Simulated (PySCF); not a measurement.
**Bh⁷⁹⁺, Bh⁸⁰⁺: ionisation energy in even-tempered 16s13p7d4f3g**

Each state of bohrium is computed at each level; their differences give the ionisation energy. How far do the methods differ?

The numbers are computed with PySCF 2.14.0 (unrestricted determinants in a Gaussian basis, no spin-orbit coupling in the energies), except any that are marked as measured or tabulated.

## (1) The system

- Element: bohrium (Z = 107)
- Basis: an uncontracted even-tempered set (16 s from 29 bohr⁻², ratio 2.5; 13 p from 37 bohr⁻², ratio 2.5; 7 d from 37 bohr⁻², ratio 2.5; 4 f from 150 bohr⁻², ratio 2.7; 3 g from 220 bohr⁻², ratio 2.7)
- Hamiltonian: the spin-free X2C one-electron Hamiltonian (Gaussian nucleus)
- State 1: Bh⁷⁹⁺: [Ar] 3d10, closed-shell 1S
- State 2: Bh⁸⁰⁺: [Ar] 3d9, 2D determinant
- Methods: UHF, LDA, PBE, PBE0, r2SCAN, B3LYP, PBEsol, MP2
- Core shells frozen in the correlated runs: outer shells: [Ne] (for Bh⁷⁹⁺)

The outer shells:

Bh79+ [Ar] 3d10
```
[Ar] core
3d [↑↓][↑↓][↑↓][↑↓][↑↓]
```

Bh80+ [Ar] 3d9
```
[Ar] core
3d [↑↓][↑↓][↑↓][↑↓][↑ ]
```

The runs were made by one driver on top of PySCF. The scripts below sum up each run's settings (the driver also hands on starting orbitals that pick excited configurations, and frozen orbitals as a list rather than a count), and the logs come from the driver's own runs. The driver starts from symmetry-adapted Hartree-Fock orbitals, holds the occupation by maximum overlap and uses a logarithmic radial grid for functionals, so a plain start would take other cycles.

The integrals over 145 functions and the set-up took 0.96 s of CPU time.

## (2) Bh⁷⁹⁺: the ladder of methods

UHF:

Contents of input.py:

```python
from pyscf import gto, scf, dft, mp, cc
mol = gto.M(atom="Bh 0 0 0", charge=79, spin=0, symmetry="D2h",
            basis=gto.etbs([(0, 16, 29, 2.5), (1, 13, 37, 2.5), (2, 7, 37, 2.5), (3, 4, 150, 2.7), (4, 3, 220, 2.7)]),
            nucmod="G")
mf = scf.UHF(mol).sfx2c1e()
mf.irrep_nelec = {'Ag': (5, 5), 'B1g': (1, 1), 'B2g': (1, 1), 'B3g': (1, 1), 'B1u': (2, 2), 'B2u': (2, 2), 'B3u': (2, 2)}
mf.kernel()
```

What it wrote:

```text
damping factor = 0
level_shift factor = 0
DIIS = <class 'pyscf.scf.diis.CDIIS'>
diis_start_cycle = 1
diis_space = 10
diis_damp = 0
SCF conv_tol = 1e-09
SCF conv_tol_grad = None
number electrons alpha = 14  beta = 14
cycle= 1 E= -35108.9707142386  delta_E= -8.73e-11  |g|= 7.45e-07  |ddm|= 1.31e-07
converged SCF energy = -35108.9707142386  <S^2> = -2.6645353e-14  2S+1 = 1
```

CPU time 18 s on a shared host, the integrals not counted.

Orbital energies by shell (radii are means over both spins):

| shell | electrons | mean orbital energy (eV) | spread (eV) | rms radius (bohr) |
| --- | --- | --- | --- | --- |
| 1s | 2 | -176012.9 | 0 | 0.0118 |
| 2s | 2 | -39832.5 | 0 | 0.0482 |
| 2p | 6 | -32569.7 | 0 | 0.0477 |
| 3s | 2 | -14554.6 | 0 | 0.122 |
| 3p | 6 | -12542.3 | 0 | 0.129 |
| 3d | 10 | -11103.0 | 0 | 0.119 |

⟨S²⟩ = 0.000, ⟨L²⟩ = 0.00.

Spin-orbit constants on these orbitals (cm⁻¹; bare nucleus, screened nucleus, mean field): 3p 9514000, 9336000, 9310000; 3d 1360000, 1233000, 1214000.

The p, d and f levels are scalar averages; spin-orbit coupling splits them strongly at this Z.

LDA:

Changes to input.py:

```diff
@@ -4,3 +4,3 @@
             nucmod="G")
-mf = scf.UHF(mol).sfx2c1e()
+mf = dft.UKS(mol, xc="LDA,VWN").sfx2c1e()
 mf.irrep_nelec = {'Ag': (5, 5), 'B1g': (1, 1), 'B2g': (1, 1), 'B3g': (1, 1), 'B1u': (2, 2), 'B2u': (2, 2), 'B3u': (2, 2)}
```

What it wrote:

```text
damping factor = 0
level_shift factor = 0
DIIS = <class 'pyscf.scf.diis.CDIIS'>
diis_start_cycle = 1
diis_space = 10
diis_damp = 0
SCF conv_tol = 1e-09
SCF conv_tol_grad = None
number electrons alpha = 14  beta = 14
XC functionals = LDA,VWN
    P. A. M. Dirac.,  Math. Proc. Cambridge Philos. Soc. 26, 376 (1930)
    F. Bloch.,  Z. Phys. 57, 545 (1929)
    S. H. Vosko, L. Wilk, and M. Nusair.,  Can. J. Phys. 58, 1200 (1980)
cycle= 1 E= -35091.9463643055  delta_E= -0.043  |g|= 0.135  |ddm|= 0.0247
cycle= 2 E= -35091.9463809493  delta_E= -1.66e-05  |g|= 0.0116  |ddm|= 0.00055
cycle= 3 E= -35091.9463812196  delta_E= -2.7e-07  |g|= 0.000596  |ddm|= 6.46e-05
cycle= 4 E= -35091.9463812204  delta_E= -8.8e-10  |g|= 3.55e-06  |ddm|= 3.5e-06
converged SCF energy = -35091.9463812204  <S^2> = -2.8421709e-14  2S+1 = 1
```

CPU time 2 s on a shared host, the integrals not counted.

PBE:

Changes to input.py:

```diff
@@ -4,3 +4,3 @@
             nucmod="G")
-mf = dft.UKS(mol, xc="LDA,VWN").sfx2c1e()
+mf = dft.UKS(mol, xc="PBE").sfx2c1e()
 mf.irrep_nelec = {'Ag': (5, 5), 'B1g': (1, 1), 'B2g': (1, 1), 'B3g': (1, 1), 'B1u': (2, 2), 'B2u': (2, 2), 'B3u': (2, 2)}
```

What it wrote:

```text
damping factor = 0
level_shift factor = 0
DIIS = <class 'pyscf.scf.diis.CDIIS'>
diis_start_cycle = 1
diis_space = 10
diis_damp = 0
SCF conv_tol = 1e-09
SCF conv_tol_grad = None
number electrons alpha = 14  beta = 14
XC functionals = PBE
    J. P. Perdew, K. Burke, and M. Ernzerhof.,  Phys. Rev. Lett. 77, 3865 (1996)
    J. P. Perdew, K. Burke, and M. Ernzerhof.,  Phys. Rev. Lett. 78, 1396 (1997)
    J. P. Perdew, K. Burke, and M. Ernzerhof.,  Phys. Rev. Lett. 77, 3865 (1996)
    J. P. Perdew, K. Burke, and M. Ernzerhof.,  Phys. Rev. Lett. 78, 1396 (1997)
cycle= 1 E= -35116.8497289973  delta_E= -0.0499  |g|= 0.096  |ddm|= 0.0193
cycle= 2 E= -35116.8497312776  delta_E= -2.28e-06  |g|= 0.00233  |ddm|= 0.000218
cycle= 3 E= -35116.8497312895  delta_E= -1.19e-08  |g|= 0.000234  |ddm|= 1.43e-05
cycle= 4 E= -35116.8497312897  delta_E= -1.6e-10  |g|= 4.44e-06  |ddm|= 1.41e-06
converged SCF energy = -35116.8497312897  <S^2> = -3.1974423e-14  2S+1 = 1
```

CPU time 2.6 s on a shared host, the integrals not counted.

PBE0:

Changes to input.py:

```diff
@@ -4,3 +4,3 @@
             nucmod="G")
-mf = dft.UKS(mol, xc="PBE").sfx2c1e()
+mf = dft.UKS(mol, xc="PBE0").sfx2c1e()
 mf.irrep_nelec = {'Ag': (5, 5), 'B1g': (1, 1), 'B2g': (1, 1), 'B3g': (1, 1), 'B1u': (2, 2), 'B2u': (2, 2), 'B3u': (2, 2)}
```

What it wrote:

```text
damping factor = 0
level_shift factor = 0
DIIS = <class 'pyscf.scf.diis.CDIIS'>
diis_start_cycle = 1
diis_space = 10
diis_damp = 0
SCF conv_tol = 1e-09
SCF conv_tol_grad = None
number electrons alpha = 14  beta = 14
XC functionals = PBE0
    C. Adamo and V. Barone.,  J. Chem. Phys. 110, 6158 (1999)
    M. Ernzerhof and G. E. Scuseria.,  J. Chem. Phys. 110, 5029 (1999)
cycle= 1 E= -35115.2842216946  delta_E= -0.0278  |g|= 0.0607  |ddm|= 0.0141
cycle= 2 E= -35115.2842226684  delta_E= -9.74e-07  |g|= 0.00133  |ddm|= 8.82e-05
cycle= 3 E= -35115.2842226719  delta_E= -3.54e-09  |g|= 0.000118  |ddm|= 7.92e-06
cycle= 4 E= -35115.2842226719  delta_E= -2.18e-11  |g|= 3.83e-06  |ddm|= 7.14e-07
converged SCF energy = -35115.2842226719  <S^2> = -3.375078e-14  2S+1 = 1
```

CPU time 5.2 s on a shared host, the integrals not counted.

r2SCAN:

Changes to input.py:

```diff
@@ -4,3 +4,3 @@
             nucmod="G")
-mf = dft.UKS(mol, xc="PBE0").sfx2c1e()
+mf = dft.UKS(mol, xc="R2SCAN").sfx2c1e()
 mf.irrep_nelec = {'Ag': (5, 5), 'B1g': (1, 1), 'B2g': (1, 1), 'B3g': (1, 1), 'B1u': (2, 2), 'B2u': (2, 2), 'B3u': (2, 2)}
```

What it wrote:

```text
damping factor = 0
level_shift factor = 0
DIIS = <class 'pyscf.scf.diis.CDIIS'>
diis_start_cycle = 1
diis_space = 10
diis_damp = 0
SCF conv_tol = 1e-09
SCF conv_tol_grad = None
number electrons alpha = 14  beta = 14
XC functionals = R2SCAN
    J. W. Furness, A. D. Kaplan, J. Ning, J. P. Perdew, and J. Sun.,  J. Phys. Chem. Lett. 11, 8208-8215 (2020)
    J. W. Furness, A. D. Kaplan, J. Ning, J. P. Perdew, and J. Sun.,  J. Phys. Chem. Lett. 11, 9248-9248 (2020)
    J. W. Furness, A. D. Kaplan, J. Ning, J. P. Perdew, and J. Sun.,  J. Phys. Chem. Lett. 11, 8208-8215 (2020)
    J. W. Furness, A. D. Kaplan, J. Ning, J. P. Perdew, and J. Sun.,  J. Phys. Chem. Lett. 11, 9248-9248 (2020)
cycle= 1 E= -35115.4759669778  delta_E= -0.0229  |g|= 0.0723  |ddm|= 0.00976
cycle= 2 E= -35115.4759679704  delta_E= -9.93e-07  |g|= 0.00137  |ddm|= 7.58e-05
cycle= 3 E= -35115.4759679726  delta_E= -2.18e-09  |g|= 8.29e-05  |ddm|= 5.81e-06
cycle= 4 E= -35115.4759679726  delta_E= -6.55e-11  |g|= 6.87e-06  |ddm|= 5.44e-07
converged SCF energy = -35115.4759679726  <S^2> = -3.0198066e-14  2S+1 = 1
```

CPU time 6.8 s on a shared host, the integrals not counted.

B3LYP:

Changes to input.py:

```diff
@@ -4,3 +4,3 @@
             nucmod="G")
-mf = dft.UKS(mol, xc="R2SCAN").sfx2c1e()
+mf = dft.UKS(mol, xc="B3LYP").sfx2c1e()
 mf.irrep_nelec = {'Ag': (5, 5), 'B1g': (1, 1), 'B2g': (1, 1), 'B3g': (1, 1), 'B1u': (2, 2), 'B2u': (2, 2), 'B3u': (2, 2)}
```

What it wrote:

```text
damping factor = 0
level_shift factor = 0
DIIS = <class 'pyscf.scf.diis.CDIIS'>
diis_start_cycle = 1
diis_space = 10
diis_damp = 0
SCF conv_tol = 1e-09
SCF conv_tol_grad = None
number electrons alpha = 14  beta = 14
XC functionals = B3LYP
    P. J. Stephens, F. J. Devlin, C. F. Chabalowski, and M. J. Frisch.,  J. Phys. Chem. 98, 11623 (1994)
cycle= 1 E= -35115.5314208647  delta_E= -0.0312  |g|= 0.0591  |ddm|= 0.0157
cycle= 2 E= -35115.5314216571  delta_E= -7.92e-07  |g|= 0.00121  |ddm|= 9.84e-05
cycle= 3 E= -35115.5314216578  delta_E= -6.91e-10  |g|= 2.02e-05  |ddm|= 2.8e-06
converged SCF energy = -35115.5314216578  <S^2> = -3.375078e-14  2S+1 = 1
```

CPU time 4.2 s on a shared host, the integrals not counted.

PBEsol:

Changes to input.py:

```diff
@@ -4,3 +4,3 @@
             nucmod="G")
-mf = dft.UKS(mol, xc="B3LYP").sfx2c1e()
+mf = dft.UKS(mol, xc="PBEsol").sfx2c1e()
 mf.irrep_nelec = {'Ag': (5, 5), 'B1g': (1, 1), 'B2g': (1, 1), 'B3g': (1, 1), 'B1u': (2, 2), 'B2u': (2, 2), 'B3u': (2, 2)}
```

What it wrote:

```text
damping factor = 0
level_shift factor = 0
DIIS = <class 'pyscf.scf.diis.CDIIS'>
diis_start_cycle = 1
diis_space = 10
diis_damp = 0
SCF conv_tol = 1e-09
SCF conv_tol_grad = None
number electrons alpha = 14  beta = 14
XC functionals = PBEsol
    J. P. Perdew, A. Ruzsinszky, G. I. Csonka, O. A. Vydrov, G. E. Scuseria, L. A. Constantin, X. Zhou, and K. Burke.,  Phys. Rev. Lett. 100, 136406 (2008)
    J. P. Perdew, A. Ruzsinszky, G. I. Csonka, O. A. Vydrov, G. E. Scuseria, L. A. Constantin, X. Zhou, and K. Burke.,  Phys. Rev. Lett. 100, 136406 (2008)
cycle= 1 E= -35106.3722256434  delta_E= -0.042  |g|= 0.0506  |ddm|= 0.02
cycle= 2 E= -35106.372230428  delta_E= -4.78e-06  |g|= 0.00575  |ddm|= 0.000309
cycle= 3 E= -35106.3722305084  delta_E= -8.04e-08  |g|= 0.000224  |ddm|= 3.46e-05
cycle= 4 E= -35106.3722305085  delta_E= -3.64e-11  |g|= 9.79e-07  |ddm|= 1.21e-06
converged SCF energy = -35106.3722305085  <S^2> = -3.375078e-14  2S+1 = 1
```

It used 2.6 s of CPU time after the integrals (shared host).

MP2 (outer shells):

Changes to input.py:

```diff
@@ -4,4 +4,5 @@
             nucmod="G")
-mf = dft.UKS(mol, xc="PBEsol").sfx2c1e()
+mf = scf.UHF(mol).sfx2c1e()
 mf.irrep_nelec = {'Ag': (5, 5), 'B1g': (1, 1), 'B2g': (1, 1), 'B3g': (1, 1), 'B1u': (2, 2), 'B2u': (2, 2), 'B3u': (2, 2)}
 mf.kernel()
+mp.UMP2(mf, frozen=5).kernel()
```

This step left no log, only its results.

It used 4.8 s of CPU time after the integrals (shared host).

With 18 electrons correlated, the MP2 correlation energy is -0.81976 hartree (-0.27713 same spin, -0.54263 opposite spin); the SCS form gives -0.74353. Largest pairs of shells: 3d-3d -0.4151, 3p-3d -0.2289, 3p-3p -0.0713, 3s-3d -0.0619, 3s-3p -0.0363.

Radial density 4πr²ρ of Bh⁷⁹⁺ at UHF, without picture-change correction:

| r (bohr) | density |
| --- | --- |
| 0.000247 | 24.0 |
| 0.000415 | 40.1 |
| 0.000698 | 65.1 |
| 0.00117 | 99.0 |
| 0.00197 | 140 |
| 0.00332 | 175 |
| 0.00558 | 182 |
| 0.00939 | 151 |
| 0.0158 | 140 |
| 0.0266 | 200 |
| 0.0447 | 186 |
| 0.0752 | 160 |
| 0.126 | 149 |
| 0.213 | 16.5 |
| 0.358 | 0.102 |

[end of part 1 of 2]
